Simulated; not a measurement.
**GeCP (doublet): trial inputs and their diagnosis**

3 inputs are run for GeCP (doublet) as typed; the log has to tell whether the result can be used and what must change.

The runs use an electronic-structure code, Gaussian basis; the settings change from run to run.

20 further runs of the same task are left out: 11 that didn't finish, 9 set aside as unsound or not needed. Runs told in other sessions of the task aren't counted.

### Step 1. The geometry

The geometry is a PBE0/def2-TZVP stationary point (not a proven minimum). No spin-orbit coupling is included. The filled d shell of Ge may be among the frozen orbitals whatever the setting's name suggests.

3 atoms, charge 0, spin multiplicity 2.

Atoms are counted from 1 here; the program's logs count them from 0.

Bond lengths: Ge1–C2 1.858 Å, C2–P3 1.573 Å. Angles: Ge1–C2–P3 180.0°.

### Step 2. Input 1

The input, in.yaml:

```yaml
crystal:
  periodic: [false, false, false]
  atoms:
    - {symbol: Ge, position_ang: [0.000000, 0.000000, 1.762900]}
    - {symbol: C, position_ang: [0.000000, 0.000000, -0.094700]}
    - {symbol: P, position_ang: [0.000000, 0.000000, -1.668200]}
basis:
  gaussian: {orbitals: cc-pVDZ}
magnetization: {spin_polarized: false, initial_magnetization: 1}
correlation: {active_space: {window: {electrons: 1, orbitals: 3}, states: [{multiplicity: 2, weights: [1, 0.5, 1, 1]}]}}
scf: {lower_state_search: off}
```

Started as:

```sh
> dft run in.yaml --threads 1 --pin off --events-out ev --progress --plain --max-ram 2393MiB
```

Output:

```text
Functional definition: HF
  name "HF"
  cite "Fock, Z. Phys. 61, 126 (1930) doi:10.1007/BF01340294"
  parent pbe
  exchange = exact_x
  correlation = 0
these checks for a lower state are left out or cut short: stability, starts, cluster_reference, orbital_swaps, neighbouring_geometries, increment
1114 factors; integrals over basis functions are off by at most 1.8e-7 eV
mean field evaluation 1: about -66771.0887 eV, gradient 2.1e1 eV
mean field evaluation 2: about -66771.0947 eV, gradient 2.1e1 eV
mean field evaluation 4: about -66772.7920 eV, gradient 2.7e0 eV
mean field evaluation 8: about -66772.9156 eV, gradient 7.4e-2 eV
mean field -66772.91570548 eV, -2453.8593918686 hartree, gradient 1.6e-6 eV, S^2 0.750000; 0 other end points of the search recorded, 0 dependent functions left out
reference -66772.91570548 eV, -2453.8593918686 hartree; 27, 26 occupied and 32, 33 virtual orbitals, 1114 factors
Error: 4 states are sought, and the space of determinants holds 3 states of this symmetry and spin
```

Wall time 1.4 s (1 thread of Arm Neoverse V1, shared host).

Diagnosis: The run stopped with an error. It says: «4 states are sought, and the space of determinants holds 3 states of this symmetry and spin». Cure: ask for fewer states or enlarge the space.

### Step 3. Input 2

The input, in.yaml:

```yaml
crystal:
  periodic: [false, false, false]
  atoms:
    - {symbol: Ge, position_ang: [0.000000, 0.000000, 1.762900]}
    - {symbol: C, position_ang: [0.000000, 0.000000, -0.094700]}
    - {symbol: P, position_ang: [0.000000, 0.000000, -1.668200]}
basis:
  gaussian: {orbitals: def2-SVP}
magnetization: {spin_polarized: false, initial_magnetization: 2}
correlation: {method: mp2, electrons: valence}
output: {forces: true}
```

Launched as before.

Output:

```text
Error: a molecule whose nuclei and cores have a total charge of 53 cannot have a net charge of 0 together with 2 unpaired electrons
```

Wall time 0.03 s (1 thread of Arm Neoverse V1, shared host).

What is wrong: The run was refused. The number of unpaired electrons doesn't fit the electron count. Cure: make charge and initial_magnetization agree.

### Step 4. Input 3

The input, in.yaml:

```yaml
crystal:
  periodic: [false, false, false]
  atoms:
    - {symbol: Ge, position_ang: [0.000000, 0.000000, 1.762900]}
    - {symbol: C, position_ang: [0.000000, 0.000000, -0.094700]}
    - {symbol: P, position_ang: [0.000000, 0.000000, -1.668200]}
basis:
  gaussian: {orbitals: STO-3G}
magnetization: {spin_polarized: false, initial_magnetization: 1}
correlation: {method: sc_nevpt2, electrons: all, active_space: {window: {electrons: 3, orbitals: 3}, states: [{multiplicity: 2, weights: [-1, 1]}]}}
```

The command is unchanged.

Output:

```text
Error: set 0 asks for 2 states and needs as many positive weights; it has [-1.0, 1.0]
```

Run time: 0.03 s. Hardware: 1 thread of Arm Neoverse V1, shared host.

**Diagnosis.** The run was refused. The list of states asked for (weights, spin or count) can't be met. Fix: mend what the message names.

### Step 5. How the runs ended

| input | level | ended | cause | time |
| --- | --- | --- | --- | --- |
| 1 | CASSCF(1,3)/cc-pVDZ | stopped by an error | 4 states are sought, and the space of determinants holds 3 states of this symmetry and spin | 1.4 s |
| 2 | MP2 on ROHF/def2-SVP | refused | the number of unpaired electrons doesn't fit the electron count | 0.03 s |
| 3 | NEVPT2(3,3)/STO-3G | refused | the list of states asked for (weights, spin or count) can't be met | 0.03 s |

1 stopped by an error, 2 refused.
